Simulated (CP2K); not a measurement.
# C8H16 (cyclooctane), step by step

Wanted: a structure relaxation (PM3), then vibrational wavenumbers of C8H16 (cyclooctane). 

The results are computed with CP2K 2026.2.

2 further runs of the same task are left out: 1 that didn't finish, 1 set aside as unsound or not needed.

**Experimental background.**

From CRC Handbook of Chemistry and Physics, for the gas at 298.15 K: heat of formation -29.7 kcal/mol.

The results are compared with them further down.

### Step 1. Starting point

The species is C8H16 (24 atoms), meant as a singlet with charge 0. As SMILES, `C1CCCCCCC1`. All atoms were displaced at random from a relaxed shape. The run starts from this shape.

Some bond lengths: C1–C2 1.534 Å, C2–C3 1.540 Å, C3–C4 1.560 Å, C4–C5 1.519 Å, C5–C6 1.541 Å, C6–C7 1.528 Å, C1–C8 1.450 Å, C7–C8 1.536 Å, C1–H9 1.149 Å, C1–H10 1.090 Å, C2–H11 1.136 Å, C2–H12 1.106 Å, C3–H13 1.116 Å, C3–H14 0.978 Å, C4–H15 1.121 Å, C4–H16 1.067 Å. Some angles: C1–C2–C3 119.1°, C2–C1–C8 115.0°, C2–C3–C4 113.2°, C3–C4–C5 116.5°, C4–C5–C6 116.9°, C5–C6–C7 116.0°, C6–C7–C8 112.4°, C1–C8–C7 121.2°, C1–C2–H11 107.7°, C1–C2–H12 111.4°.

### Step 2. A structure relaxation at PM3 (run 1)

gas.inp reads:

```
&GLOBAL
  PROJECT gas
  RUN_TYPE GEO_OPT
  PRINT_LEVEL LOW
&END
&FORCE_EVAL
  METHOD QS
  &DFT
    CHARGE 0
    MULTIPLICITY 1
    &QS
      METHOD PM3
      EPS_DEFAULT 1.0E-10
      &SE
        &COULOMB
          CUTOFF [angstrom] 50
          RC_RANGE [angstrom] 0
        &END
        &EXCHANGE
          CUTOFF [angstrom] 50
          RC_RANGE [angstrom] 0
        &END
      &END
    &END
    ! isolated system
    &POISSON
      PERIODIC NONE
      POISSON_SOLVER ANALYTIC
    &END
    &SCF
      SCF_GUESS ATOMIC
      EPS_SCF 1.0E-07
      MAX_SCF 80
      &DIAGONALIZATION
        ALGORITHM STANDARD
      &END
      &MIXING
        METHOD DIRECT_P_MIXING
        ALPHA 0.4
      &END
    &END
    &PRINT
      &MOMENTS
        PERIODIC F
        REFERENCE COM
        MAX_MOMENT 1
      &END
      &MULLIKEN OFF
      &END
      &HIRSHFELD OFF
      &END
    &END
  &END
  &SUBSYS
    ! vacuum box
    &CELL
      ABC [angstrom] 21.2 21.2 19.6
      PERIODIC NONE
    &END
    &COORD
      UNIT bohr
      C      2.2758387     0.1212864    -2.2767288
      C      2.3864822    -2.4721851    -0.9845738
      C      0.3064682    -3.1931874     0.9188283
      C     -2.3970004    -2.4210340     0.0334614
      C     -3.4688323    -0.0058487     1.1544639
      C     -2.1641862     2.4876752     0.4048606
      C      0.5190397     2.8651442     1.4042612
      C      2.5384786     2.2661426    -0.5917564
      H      0.4029765     0.2926600    -3.3618039
      H      3.8040754     0.1981756    -3.6552462
      H      2.3362854    -3.9713426    -2.5213198
      H      4.1950786    -2.7417904     0.0294665
      H      0.5796187    -2.2454841     2.7833455
      H      0.3802998    -5.0259269     1.1485585
      H     -2.5240373    -2.2841743    -2.0768430
      H     -3.6522283    -3.8504474     0.7007860
      H     -3.3110213    -0.0636592     3.1986393
      H     -5.4563801     0.2713023     0.6461087
      H     -3.3490992     4.0445714     1.2537974
      H     -2.2337923     2.6682442    -1.6765745
      H      0.7830779     4.8402330     1.9886816
      H      0.8491749     1.6455886     2.9668965
      H      4.3329096     2.2058792     0.4085229
      H      2.5304378     4.0791855    -1.9588674
    &END
    &TOPOLOGY
      &CENTER_COORDINATES
      &END
    &END
  &END
&END
! ionic moves
&MOTION
  &GEO_OPT
    OPTIMIZER BFGS
    MAX_ITER 100
    MAX_FORCE 1.0E-04
    RMS_FORCE 6.7E-05
  &END
  ! extra output
  &PRINT
    &TRAJECTORY
      &EACH
        GEO_OPT 1
      &END
    &END
    &FORCES ON
      &EACH
        GEO_OPT 1
      &END
    &END
    &RESTART OFF
    &END
    &RESTART_HISTORY OFF
    &END
  &END
&END
```

The run is started by

```console
$ OMP_NUM_THREADS=1 cp2k.psmp gas.inp > gas.out
```

What it wrote:

```text
CP2K| version string:                                       CP2K version 2026.2
[...]
 GLOBAL| Method name                                                        CP2K
[...]
 GLOBAL| Run type                                                        GEO_OPT
[...]
                             - Atoms:                                         24
[...]
                             - Spherical basis functions:                     48
[...]
 Number of electrons:                                                         48
[...]
     1 P_Mix/Diag. 0.40E+00    0.0     0.83607312       -28.9450371635 -2.89E+01
[...]
  *** SCF run converged in    17 steps ***
[...]
 ENERGY| Total FORCE_EVAL ( QS ) energy [hartree]            -43.916323409923166
[...]
 OPT| Step number                                                              0
[...]
 OPT| Total energy [hartree]                                      -43.9163234099
[...]
 OPT| Step number                                                             21
[...]
 OPT| Total energy [hartree]                                      -43.9497570824
[...]
 OPT| Step number                                                             22
[...]
 OPT| Total energy [hartree]                                      -43.9497573622
[...]
 ***                    GEOMETRY OPTIMIZATION COMPLETED                      ***
[...]
     8 DIIS/Diag.  0.56E-07    0.0     0.00000008       -43.9497573622 -1.99E-13
  *** SCF run converged in     8 steps ***
  Core-core repulsion energy [eV]:                           5584.03172545151574
  Core Hamiltonian energy [eV]:                             -1752.67595912824345
  Two-electron integral energy [eV]:                       -10054.57896861802874
  Electronic energy [eV]:                                   -6779.96544343725782
  Total energy [eV]:                                        -1195.93371798574185
  Atomic reference energy [eV]:                              1194.44610357186525
  Heat of formation [kcal/mol]:                               -34.30520606461510
[...]
 SE_DIPOLE| Moment [Debye]          0.04619584      -0.00370768       0.03071989
 SE_DIPOLE| Derivative [a.u.]       0.00000000       0.00000000       0.00000000
 ENERGY| Total FORCE_EVAL ( QS ) energy [hartree]            -43.949757362214939
[...]
```

Run time: 1.7 s. Hardware: 1 thread of Arm Neoverse N1, shared host; peak memory 0.14 GiB.

The path in brief:

```csv
step,energy from the first frame kept (eV),largest force (eV/Å)
1,0.0000,1.4615
2,-0.1384,0.6969
3,-0.1786,0.1829
4,-0.1863,0.1045
5,-0.2002,0.1500
6,-0.2138,0.3436
7,-0.2288,0.1548
8,-0.2345,0.1016
9,-0.2388,0.0845
10,-0.2405,0.0714
11,-0.2424,0.0582
12,-0.2446,0.0759
13,-0.2453,0.0449
14,-0.2456,0.0208
15,-0.2458,0.0158
16,-0.2459,0.0148
17,-0.2461,0.0173
18,-0.2462,0.0120
19,-0.2462,0.0081
20,-0.2463,0.0053
21,-0.2463,0.0063
22,-0.2463,0.0049
23,-0.2463,0.0049
```

After the run. Some bond lengths: C1–C2 1.520 Å, C2–C3 1.524 Å, C3–C4 1.526 Å, C4–C5 1.524 Å, C5–C6 1.524 Å, C6–C7 1.526 Å, C1–C8 1.520 Å, C7–C8 1.524 Å, C1–H9 1.118 Å, C1–H10 1.107 Å, C2–H11 1.109 Å, C2–H12 1.108 Å, C3–H13 1.113 Å, C3–H14 1.107 Å, C4–H15 1.113 Å, C4–H16 1.107 Å. Some angles: C1–C2–C3 114.3°, C2–C1–C8 114.6°, C2–C3–C4 113.4°, C3–C4–C5 113.5°, C4–C5–C6 113.7°, C5–C6–C7 113.4°, C6–C7–C8 113.4°, C1–C8–C7 114.3°, C1–C2–H11 108.3°, C1–C2–H12 109.9°.

### Step 3. The harmonic vibrations at PM3 (run 2)

mol.inp reads:

```
&FORCE_EVAL
   METHOD Quickstep
   &DFT
      &QS
         METHOD PM3
         EPS_DEFAULT 1.0E-10
         &SE
            &COULOMB
               CUTOFF [angstrom] 50
               RC_RANGE [angstrom] 0
            &END COULOMB
            &EXCHANGE
               CUTOFF [angstrom] 50
               RC_RANGE [angstrom] 0
            &END EXCHANGE
         &END SE
      &END QS
      &POISSON
         PERIODIC NONE
         POISSON_SOLVER ANALYTIC
      &END POISSON
      &SCF
         SCF_GUESS ATOMIC
         EPS_SCF 1.0E-08
         MAX_SCF 80
         &DIAGONALIZATION
            ALGORITHM STANDARD
         &END DIAGONALIZATION
         &MIXING
            METHOD DIRECT_P_MIXING
            ALPHA 0.4
         &END MIXING
      &END SCF
      &PRINT
         &MOMENTS
            PERIODIC F
            REFERENCE COM
            MAX_MOMENT 1
         &END MOMENTS
         &MULLIKEN OFF
         &END MULLIKEN
         &HIRSHFELD OFF
         &END HIRSHFELD
      &END PRINT
   &END DFT
   &SUBSYS
      &CELL
         ABC 21.2 21.1 19.8
         PERIODIC NONE
      &END CELL
      &COORD
         UNIT bohr
         C     22.7192701    20.2022135    16.4503588
         C     22.9517839    17.6593413    17.7670765
         C     20.8770914    17.1280486    19.6931081
         C     18.2355415    17.7885854    18.7439024
         C     17.1439450    20.1640108    19.9513165
         C     18.4392975    22.5934408    19.1076955
         C     21.1165329    22.8816071    20.1393839
         C     23.1603492    22.4757959    18.1506796
         H     20.7976265    20.3539699    15.5853216
         H     24.0779870    20.2699961    14.8602091
         H     22.9342775    16.1570639    16.3064373
         H     24.8173612    17.5126514    18.7065142
         H     21.2857126    18.1881018    21.4641348
         H     20.9576183    15.1058111    20.2248146
         H     18.2757190    18.0339607    16.6560687
         H     16.9388795    16.1889700    19.1106605
         H     17.2042556    20.0035920    22.0396471
         H     15.1108113    20.2870244    19.4613672
         H     17.2759953    24.2241857    19.7093427
         H     18.4808884    22.6570225    17.0062123
         H     21.3581098    24.7856025    20.9724545
         H     21.4177080    21.5350846    21.7280407
         H     25.0194807    22.3051669    19.0991993
         H     23.2953210    24.1846488    16.9457978
      &END COORD
      &TOPOLOGY
         &CENTER_COORDINATES
         &END CENTER_COORDINATES
      &END TOPOLOGY
   &END SUBSYS
&END FORCE_EVAL
&VIBRATIONAL_ANALYSIS
   DX 0.01
   INTENSITIES T
   NPROC_REP 1
   &PRINT
      &PROGRAM_RUN_INFO ON
      &END PROGRAM_RUN_INFO
   &END PRINT
&END VIBRATIONAL_ANALYSIS
&GLOBAL
   PROJECT_NAME mol
   RUN_TYPE VIBRATIONAL_ANALYSIS
   PRINT_LEVEL LOW
&END GLOBAL
```

The run is started by

```console
$ OMP_NUM_THREADS=1 cp2k.psmp -i mol.inp > mol.out 2>&1
```

What it wrote:

```text
CP2K| version string:                                       CP2K version 2026.2
[...]
 GLOBAL| Method name                                                        CP2K
[...]
 GLOBAL| Run type                                           VIBRATIONAL_ANALYSIS
[...]
                             - Atoms:                                         24
[...]
                             - Spherical basis functions:                     48
[...]
  Dipole moment [Debye]
    X=    0.04645877 Y=   -0.00359007 Z=    0.03080818     Total=     0.05586099
 VIB| REPLICA Nr.    1- Energy and Forces for particle:   12  coordinate: Y + DY
[...]
 VIB|Frequency (cm^-1)  1.2145620607E+02    2.4364608866E+02    2.6115415909E+02
 VIB|IR int (KM/Mole)   8.9675653002E-03    3.2856341960E-01    9.3910889640E-02
[...]
 VIB|Frequency (cm^-1)  3.0164222968E+03    3.0207208673E+03    3.0230009840E+03
 VIB|IR int (KM/Mole)   2.0788397378E-01    1.2207788546E-01    1.6674891360E-01
[...]
 VIB|Frequency (cm^-1)  3.0307556561E+03    3.0309075236E+03    3.0312075823E+03
 VIB|IR int (KM/Mole)   7.5252868537E-02    8.4784979544E-02    6.8479886898E-02
[...]
```

It took 11 s on 1 thread of Arm Neoverse N1, shared host; peak memory 0.14 GiB.

### Step 4. Summary of results

| quantity | value |
| --- | --- |
| run 1, PM3: total energy at the end | -43.94976 Eh |
| run 1, PM3: dipole moment | 0.06 D |
| run 1, PM3: heat of formation | -34.3 kcal/mol |
| run 2, PM3: lowest harmonic wavenumber | 121 cm⁻¹ |
| run 2, PM3: highest harmonic wavenumber | 3031 cm⁻¹ |
| run 2, PM3: zero-point energy | 586.5 kJ/mol |

What this shows: The optimisation (run 1, PM3) took 22 steps. The measured heat of formation at 298 K is -29.7 kcal/mol (CRC Handbook of Chemistry and Physics); the method is off by -4.6 kcal/mol. All 66 modes (run 2, PM3) are real, so the shape is a minimum at this level.
